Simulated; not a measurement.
# Fr²⁺ in [Hg] 6p5: an all-electron calculation

What are the levels of the francium ion Fr2+, how large are its shells, and how does its energy divide?

Method: Dirac Kohn-Sham, revPBE, spin-unpolarised, spherical densities, point nucleus; open shells are shared between the two j in proportion to 2j + 1. Code: a radial shooting solver on a logarithmic mesh, Libxc functionals.

## 1. What is computed

| Property | Result |
| --- | --- |
| element | francium (Z = 87) |
| charge | +2 |
| electrons | 85 |
| configuration | [Hg] 6p5 |

Outer shells as boxes (Hund's rule):

Fr²⁺
```
[Hg] core
6p [↑↓][↑↓][↑ ]
```

In the logs a row gives level, spin channel, occupation and eigenvalue; Etot, Ekin, Encl (electron-nucleus), Eh (Hartree) and Exc are energies, all in hartree; err is the last residual, it the number of iterations.

## 2. The run

Input:

```text
Z 87
configuration [Hg] 6p5
relativity Dirac
functional pbe_r,pbe
spin unpolarised
j_filling average
nucleus point
c 137.035999084
```

What it wrote:

```text
1s1/2   1   2.0000       -3720.13597769
2s1/2   1   2.0000        -680.32662257
2p1/2   1   2.0000        -654.63035435
2p3/2   1   4.0000        -547.68585516
3s1/2   1   2.0000        -168.22633831
3p1/2   1   2.0000        -156.61169542
3p3/2   1   4.0000        -132.34312944
3d3/2   1   4.0000        -113.65761014
3d5/2   1   6.0000        -108.60310461
4s1/2   1   2.0000         -41.14403492
4p1/2   1   2.0000         -36.01235447
4p3/2   1   4.0000         -29.87364894
4d3/2   1   4.0000         -21.61651919
4d5/2   1   6.0000         -20.47489169
4f5/2   1   6.0000          -9.68202991
4f7/2   1   8.0000          -9.40204772
5s1/2   1   2.0000          -8.70609408
5p1/2   1   2.0000          -6.82525814
5p3/2   1   4.0000          -5.51096435
5d3/2   1   4.0000          -2.80323890
5d5/2   1   6.0000          -2.62035366
6s1/2   1   2.0000          -1.60220381
6p1/2   1   1.6667          -1.11865931
6p3/2   1   3.3333          -0.93314417
Etot -24328.250065351374
Ekin 29030.832402934364
Encl -62096.6958389102
Eh 9170.61955799321
Exc -433.0061873687471
err 4.613032497766831e-09
it 15
```

## 3. Shells

Sizes of the orbitals, from the radial functions (bohr):

```tsv
level	occupation	energy (eV)	<r>	outermost maximum (interpolated)	90 % within	nodes
1s1/2	2	-101230	0.01479	0.00894	0.0272	0
2s1/2	2	-18512.6	0.06144	0.0527	0.0968	1
2p1/2	2	-17813.4	0.05011	0.0382	0.0843	0
2p3/2	4	-14903.3	0.05967	0.0465	0.0970	0
3s1/2	2	-4577.7	0.1598	0.149	0.236	2
3p1/2	2	-4261.6	0.1506	0.138	0.227	1
3p3/2	4	-3601.2	0.1679	0.155	0.251	1
3d3/2	4	-3092.8	0.1453	0.119	0.226	0
3d5/2	6	-2955.2	0.1505	0.124	0.233	0
4s1/2	2	-1119.6	0.3499	0.332	0.501	3
4p1/2	2	-979.95	0.3495	0.329	0.507	2
4p3/2	4	-812.90	0.3849	0.362	0.557	2
4d3/2	4	-588.22	0.3850	0.351	0.572	1
4d5/2	6	-557.15	0.3959	0.361	0.587	1
4f5/2	6	-263.46	0.3944	0.312	0.618	0
4f7/2	8	-255.84	0.4001	0.317	0.626	0
5s1/2	2	-236.90	0.7505	0.705	1.06	4
5p1/2	2	-185.72	0.7893	0.731	1.13	3
5p3/2	4	-149.96	0.8716	0.804	1.25	3
5d3/2	4	-76.280	1.015	0.893	1.49	2
5d5/2	6	-71.303	1.047	0.919	1.54	2
6s1/2	2	-43.598	1.738	1.57	2.48	5
6p1/2	1.66667	-30.440	1.981	1.76	2.86	4
6p3/2	3.33333	-25.392	2.218	1.96	3.20	4
```

The radial density on a logarithmic grid:

```tsv
r (bohr)	4πr²ρ (e/bohr)
0.000671	9.917
0.00105	18.53
0.00164	33.34
0.00257	56.57
0.00403	87.65
0.00631	118.3
0.00987	131.2
0.0155	120.1
0.0242	121.0
0.0379	158.8
0.0592	152.2
0.0927	137.8
0.145	151.3
0.227	93.86
0.356	106.2
0.557	43.00
0.871	27.46
1.36	10.34
2.15	4.236
3.37	0.6315
```

Slater integrals of the outer shells (eV):

```tsv
integral	shells	value
F0	6p3/2, 6p3/2	11.048
F2	6p3/2, 6p3/2	6.055
F0	6p3/2, 6p1/2	11.631
F2	6p3/2, 6p1/2	6.280
G0	6p3/2, 6p1/2	11.084
G2	6p3/2, 6p1/2	6.116
F0	6p3/2, 6s1/2	12.214
G1	6p3/2, 6s1/2	7.300
F0	6p3/2, 5d5/2	13.539
F2	6p3/2, 5d5/2	4.344
```

X-ray form factor f at sin θ/λ (1/Å): 0.05: 83.98, 0.15: 77.33, 0.25: 68.93, 0.4: 58.25, 0.6: 47.29, 1: 32.89, 1.5: 22.14.

## 4. Summary of results

```
                        quantity                   value
                    total energy     -24328.2501 hartree
exchange-correlation share of it                  1.78 %
                            −T/E                  1.1933
          highest occupied level       6p3/2, -25.392 eV
    most extended occupied level  6p3/2, <r> = 2.22 bohr
 radius at density 0.001 e/bohr³               3.98 bohr
    maxima of the radial density                       4
         ionisation energy, NIST       34 (semi-emp.) eV
```

What this shows: The radial density shows 4 maxima for 6 occupied principal shells; where shells overlap, one shows as a shoulder or not at all. Relativity lifts −T/E to 1.193. Minus the highest eigenvalue, 25.392 eV, is 76 % of the tabulated ionisation energy (34 eV); the potential of a semilocal functional falls off too fast, so its top eigenvalue is too shallow. Spin polarisation and multiplet splitting are left out. Sharing an open shell by 2j + 1 raises it above the true ground level by a part of the spin-orbit splitting, which enters the differences from NIST.

The run behind this took 0.15 s of wall time on one thread (processor not recorded).
